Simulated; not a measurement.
# AlH7SSi2: a spread of methods and bases, part 2 of 2

Gaussian basis; the settings change from run to run. Earlier steps stand in the parts before.

## (7) wB97/x2c-TZVPPall

Set apart from the defaults: unrestricted orbitals.

The input, in.yaml:

```yaml
crystal:
  periodic: [false, false, false]
  atoms:
    - {symbol: Si, position_ang: [-1.537490, 1.039786, 0.291800]}
    - {symbol: Al, position_ang: [-0.470134, -0.825428, 1.475263]}
    - {symbol: S, position_ang: [1.360285, -1.742880, 0.709973]}
    - {symbol: Si, position_ang: [1.684490, -0.561124, -1.041210]}
    - {symbol: H, position_ang: [-1.543367, 0.830212, -1.183084]}
    - {symbol: H, position_ang: [-2.948867, 1.213467, 0.737119]}
    - {symbol: H, position_ang: [-0.815366, 2.315075, 0.564225]}
    - {symbol: H, position_ang: [-1.002923, -1.462817, 2.822885]}
    - {symbol: H, position_ang: [1.417230, 0.876169, -0.772398]}
    - {symbol: H, position_ang: [3.106925, -0.732002, -1.425790]}
    - {symbol: H, position_ang: [0.814618, -1.007458, -2.158284]}
basis:
  gaussian: {orbitals: x2c-TZVPPall}
magnetization: {spin_polarized: true, initial_magnetization: 0}
hamiltonian: {xc: {name: wB97}}
```

On the command line:

```bash
> dft run in.yaml --threads 4 --pin off --events-out ev --progress --plain --max-ram 10444MiB
```

The log of the run (excerpt; [...] marks lines left out):

```text
Functional definition: wB97
  name "wB97"
  cite "Chai & Head-Gordon, J. Chem. Phys. 128, 084106 (2008) doi:10.1063/1.2834918"
  cite "Becke, J. Chem. Phys. 107, 8554 (1997) doi:10.1063/1.475007"
[...]
  # The coefficients of nought are those of the uniform gas.
[...]
      + integral(e_c_pw_opposite_spin*poly(b97_u_opposite, 1, cos1, cos2, cos3, cos4))
1576 factors; their error is unknown
528 factors; integrals over basis functions are off by at most 3.1e-5 eV
[...]
mean field -33378.25183600 eV, -1226.6281303813 hartree, gradient 2.0e-5 eV, S^2 0.000000; 0 other end points of the search recorded, 0 dependent functions left out
reference -33378.25182191 eV, -1226.6281298636 hartree; 32, 32 occupied and 234, 234 virtual orbitals, 1576 factors
Total energy: -33378.25182191 eV, -1226.6281298636 hartree
Relativity: scalar
```

Run time: 13 s. Hardware: 4 threads of Arm Neoverse V2, shared host; peak memory 0.87 GiB.

⟨S²⟩ 0.000.

## (8) HF/aug-pcseg-2

Set apart from the defaults: multiplicity 3, atoms shaken by 0.08 Å, high accuracy, the search for lower states set to full.

The input, in.yaml:

```yaml
crystal:
  periodic: [false, false, false]
  atoms:
    - {symbol: Si, position_ang: [-1.449361, 1.032206, 0.260850]}
    - {symbol: Al, position_ang: [-0.396095, -0.832837, 1.403393]}
    - {symbol: S, position_ang: [1.280540, -1.829970, 0.601520]}
    - {symbol: Si, position_ang: [1.672905, -0.748458, -0.950826]}
    - {symbol: H, position_ang: [-1.619446, 0.865911, -1.112390]}
    - {symbol: H, position_ang: [-2.839171, 1.127363, 0.752376]}
    - {symbol: H, position_ang: [-0.875652, 2.248178, 0.529721]}
    - {symbol: H, position_ang: [-1.110857, -1.574149, 2.953564]}
    - {symbol: H, position_ang: [1.500690, 0.983703, -0.747346]}
    - {symbol: H, position_ang: [3.185889, -0.871273, -1.336119]}
    - {symbol: H, position_ang: [0.781594, -1.015126, -2.194666]}
basis:
  gaussian: {orbitals: aug-pcseg-2}
magnetization: {spin_polarized: true, initial_magnetization: 2}
hamiltonian: {xc: {name: HF}}
accuracy: high
scf: {lower_state_search: full}
output: {forces: true}
```

The command is unchanged.

The log of the run (excerpt; [...] marks lines left out):

```text
Functional definition: HF
  name "HF"
  cite "Fock, Z. Phys. 61, 126 (1930) doi:10.1007/BF01340294"
  parent pbe
[...]
5605 factors; integrals over basis functions are off by at most 3.5e-9 eV
[...]
mean field -33232.57395281 eV, -1221.2745669182 hartree, gradient 6.9e-8 eV, S^2 2.008911; 7 other end points of the search recorded, 0 dependent functions left out
[...]
reference -33232.57395281 eV, -1221.2745669182 hartree; 33, 31 occupied and 328, 330 virtual orbitals, 5605 factors
Total energy: -33232.57395281 eV, -1221.2745669182 hartree
Atom 0 at    -1.449361     1.032206     0.260850 Å, force    -2.743886     0.271091     0.064661 eV/Å
Atom 1 at    -0.396095    -0.832837     1.403393 Å, force    -1.447951    -1.656344     4.000353 eV/Å
Atom 2 at     1.280540    -1.829970     0.601520 Å, force     0.325711    -3.065050     2.795532 eV/Å
Atom 3 at     1.672905    -0.748458    -0.950826 Å, force     1.917105     5.045400    -5.155370 eV/Å
Atom 4 at    -1.619446     0.865911    -1.112390 Å, force     0.360399    -0.534608    -1.863007 eV/Å
Atom 5 at    -2.839171     1.127363     0.752376 Å, force     0.168280    -0.492241     0.581309 eV/Å
Atom 6 at    -0.875652     2.248178     0.529721 Å, force     1.479985     1.945153     0.532056 eV/Å
Atom 7 at    -1.110857    -1.574149     2.953564 Å, force     0.609151     1.199043    -2.207583 eV/Å
Atom 8 at     1.500690     0.983703    -0.747346 Å, force     0.070084    -2.784188    -0.079971 eV/Å
Atom 9 at     3.185889    -0.871273    -1.336119 Å, force    -1.516942    -0.029528     0.270260 eV/Å
Atom 10 at     0.781594    -1.015126    -2.194666 Å, force     0.778064     0.101274     1.061761 eV/Å
Dipole moment:    -0.266438     0.320337    -0.226058 e Å
```

Run time: 2.8 min. Hardware: 4 threads of Arm Neoverse V2, shared host; peak memory 4.9 GiB.

Largest force 7.464 eV/Å, dipole 2.28 D, ⟨S²⟩ 2.009.

## (9) revPBE/cc-pVDZ

Options: density fitting with def2-universal-jkfit, D4 dispersion.

The input, in.yaml:

```yaml
crystal:
  periodic: [false, false, false]
  atoms:
    - {symbol: Si, position_ang: [-1.537490, 1.039786, 0.291800]}
    - {symbol: Al, position_ang: [-0.470134, -0.825428, 1.475263]}
    - {symbol: S, position_ang: [1.360285, -1.742880, 0.709973]}
    - {symbol: Si, position_ang: [1.684490, -0.561124, -1.041210]}
    - {symbol: H, position_ang: [-1.543367, 0.830212, -1.183084]}
    - {symbol: H, position_ang: [-2.948867, 1.213467, 0.737119]}
    - {symbol: H, position_ang: [-0.815366, 2.315075, 0.564225]}
    - {symbol: H, position_ang: [-1.002923, -1.462817, 2.822885]}
    - {symbol: H, position_ang: [1.417230, 0.876169, -0.772398]}
    - {symbol: H, position_ang: [3.106925, -0.732002, -1.425790]}
    - {symbol: H, position_ang: [0.814618, -1.007458, -2.158284]}
basis:
  gaussian: {orbitals: cc-pVDZ, fitting: {mean_field: def2-universal-jkfit}}
hamiltonian: {xc: {name: revPBE}, dispersion: d4}
output: {forces: true}
```

The command is unchanged.

The log of the run (excerpt; [...] marks lines left out):

```text
Functional definition: revPBE
  name "revPBE"
  cite "Zhang & Yang, Phys. Rev. Lett. 80, 890 (1998) doi:10.1103/PhysRevLett.80.890"
  cite "Perdew, Burke & Ernzerhof, Phys. Rev. Lett. 77, 3865 (1996) doi:10.1103/PhysRevLett.77.3865"
[...]
638 factors; integrals over basis functions are off by at most 3.7e-1 eV
[...]
mean field -33295.88911145 eV, -1223.6013560816 hartree, gradient 1.5e-5 eV, S^2 0.000000; 0 other end points of the search recorded, 0 dependent functions left out
[...]
reference -33295.88917272 eV, -1223.6013583332 hartree; 32, 32 occupied and 75, 75 virtual orbitals, 638 factors
Total energy: -33296.62862493 eV, -1223.6285327006 hartree
Atom 0 at    -1.537490     1.039786     0.291800 Å, force     0.127673    -0.247043     0.130594 eV/Å
Atom 1 at    -0.470134    -0.825428     1.475263 Å, force    -0.368573     0.261154     0.059456 eV/Å
Atom 2 at     1.360285    -1.742880     0.709973 Å, force     0.371386    -0.633506     0.383022 eV/Å
Atom 3 at     1.684490    -0.561124    -1.041210 Å, force     0.028687     0.203710    -0.259429 eV/Å
Atom 4 at    -1.543367     0.830212    -1.183084 Å, force     0.002071    -0.049527    -0.392022 eV/Å
Atom 5 at    -2.948867     1.213467     0.737119 Å, force    -0.387218     0.051950     0.124732 eV/Å
Atom 6 at    -0.815366     2.315075     0.564225 Å, force     0.195854     0.344058     0.067951 eV/Å
Atom 7 at    -1.002923    -1.462817     2.822885 Å, force    -0.080635    -0.127705     0.239553 eV/Å
Atom 8 at     1.417230     0.876169    -0.772398 Å, force    -0.057497     0.384633     0.065392 eV/Å
Atom 9 at     3.106925    -0.732002    -1.425790 Å, force     0.412950    -0.057037    -0.105526 eV/Å
Atom 10 at     0.814618    -1.007458    -2.158284 Å, force    -0.244697    -0.130686    -0.313723 eV/Å
Dipole moment:    -0.062938     0.121079    -0.082500 e Å
```

It took 0.9 s on 4 threads of Arm Neoverse V2, shared host; peak memory 0.52 GiB.

Largest force 0.828 eV/Å, dipole 0.77 D.

## (10) revPBE0/def2-TZVPP

Set apart from the defaults: multiplicity 3, atoms shaken by 0.03 Å, a grid of angular degree 11, D3(BJ) with three-body dispersion.

The input, in.yaml:

```yaml
crystal:
  periodic: [false, false, false]
  atoms:
    - {symbol: Si, position_ang: [-1.544739, 0.970397, 0.264259]}
    - {symbol: Al, position_ang: [-0.483034, -0.815790, 1.476294]}
    - {symbol: S, position_ang: [1.383007, -1.706156, 0.702146]}
    - {symbol: Si, position_ang: [1.745899, -0.615342, -1.047552]}
    - {symbol: H, position_ang: [-1.557406, 0.860684, -1.171864]}
    - {symbol: H, position_ang: [-2.958145, 1.249082, 0.773532]}
    - {symbol: H, position_ang: [-0.828442, 2.317691, 0.592811]}
    - {symbol: H, position_ang: [-0.983616, -1.453012, 2.797972]}
    - {symbol: H, position_ang: [1.371867, 0.892249, -0.804664]}
    - {symbol: H, position_ang: [3.114861, -0.716797, -1.431352]}
    - {symbol: H, position_ang: [0.801365, -0.983334, -2.131756]}
basis:
  gaussian: {orbitals: def2-TZVPP, final_grid: {core_spheres: 5, valence_spheres: 4, degree: 11}}
magnetization: {spin_polarized: true, initial_magnetization: 2}
hamiltonian: {xc: {name: revPBE0}, dispersion: d3bjatm}
```

Same command.

The log of the run (excerpt; [...] marks lines left out):

```text
Functional definition: revPBE0
  name "revPBE0"
  cite "Zhang & Yang, Phys. Rev. Lett. 80, 890 (1998) doi:10.1103/PhysRevLett.80.890"
  cite "Adamo & Barone, J. Chem. Phys. 110, 6158 (1999) doi:10.1063/1.478522"
  cite "Perdew, Burke & Ernzerhof, Phys. Rev. Lett. 77, 3865 (1996) doi:10.1103/PhysRevLett.77.3865"
[...]
1610 factors; their error is unknown
[...]
mean field -33293.99995245 eV, -1223.5319307688 hartree, gradient 1.4e-5 eV, S^2 2.006110; 3 other end points of the search recorded, 0 dependent functions left out
reference -33294.00001253 eV, -1223.5319329767 hartree; 33, 31 occupied and 233, 235 virtual orbitals, 1610 factors
Total energy: -33294.62205615 eV, -1223.5547926580 hartree
```

It took 11 s on 4 threads of Arm Neoverse V2, shared host; peak memory 1 GiB.

⟨S²⟩ 2.006.

## (11) The runs in one table

```tsv
level	charge	multiplicity	geometry	functions	energy (eV)	time
BLYP/ANO-RCC-VTZP	0	1	relaxed	234	-33378.897	2.4 min
SVWN5/pcseg-2	0	1	relaxed	234	-33174.591	0.7 s
PBE-QIDH/6-31G	0	1	relaxed	66	-33337.864	1.1 s
B97/x2c-TZVPPall	0	3	shaken	266	-33370.346	14 s
B97/def2-mTZVP	0	1	shaken	109	-33296.311	16 s
wB97/x2c-TZVPPall	0	1	relaxed	266	-33378.252	13 s
HF/aug-pcseg-2	0	3	shaken	361	-33232.574	2.8 min
revPBE/cc-pVDZ	0	1	relaxed	107	-33296.629	0.9 s
revPBE0/def2-TZVPP	0	3	shaken	266	-33294.622	11 s
```

## (12) Summary of results

This closing draws on all 2 parts.

| quantity | value |
| --- | --- |
| runs | 9 |
| quickest | SVWN5/pcseg-2, 0.7 s |
| slowest | HF/aug-pcseg-2, 2.8 min |
| spread of total energies, same state and geometry | 204.3 eV |
| dipole, same state and geometry | 0.67 to 0.77 D |

In words: HF/aug-pcseg-2 took 244 times as long as SVWN5/pcseg-2. The jobs differ in tasks and options as well as level. The totals spread over 204 eV; they can't be compared across methods or bases. Some of these runs are scalar-relativistic and others not, which shifts the totals of all-electron atoms past neon by eV; core potentials, where a basis has them, take the core out of the total altogether. At the PBE0-D4/def2-TZVP geometry and in the same state, runs without warnings or point charges leave forces up to 0.83 eV/Å (revPBE/cc-pVDZ), against 8.6 eV/Å where the atoms were moved.
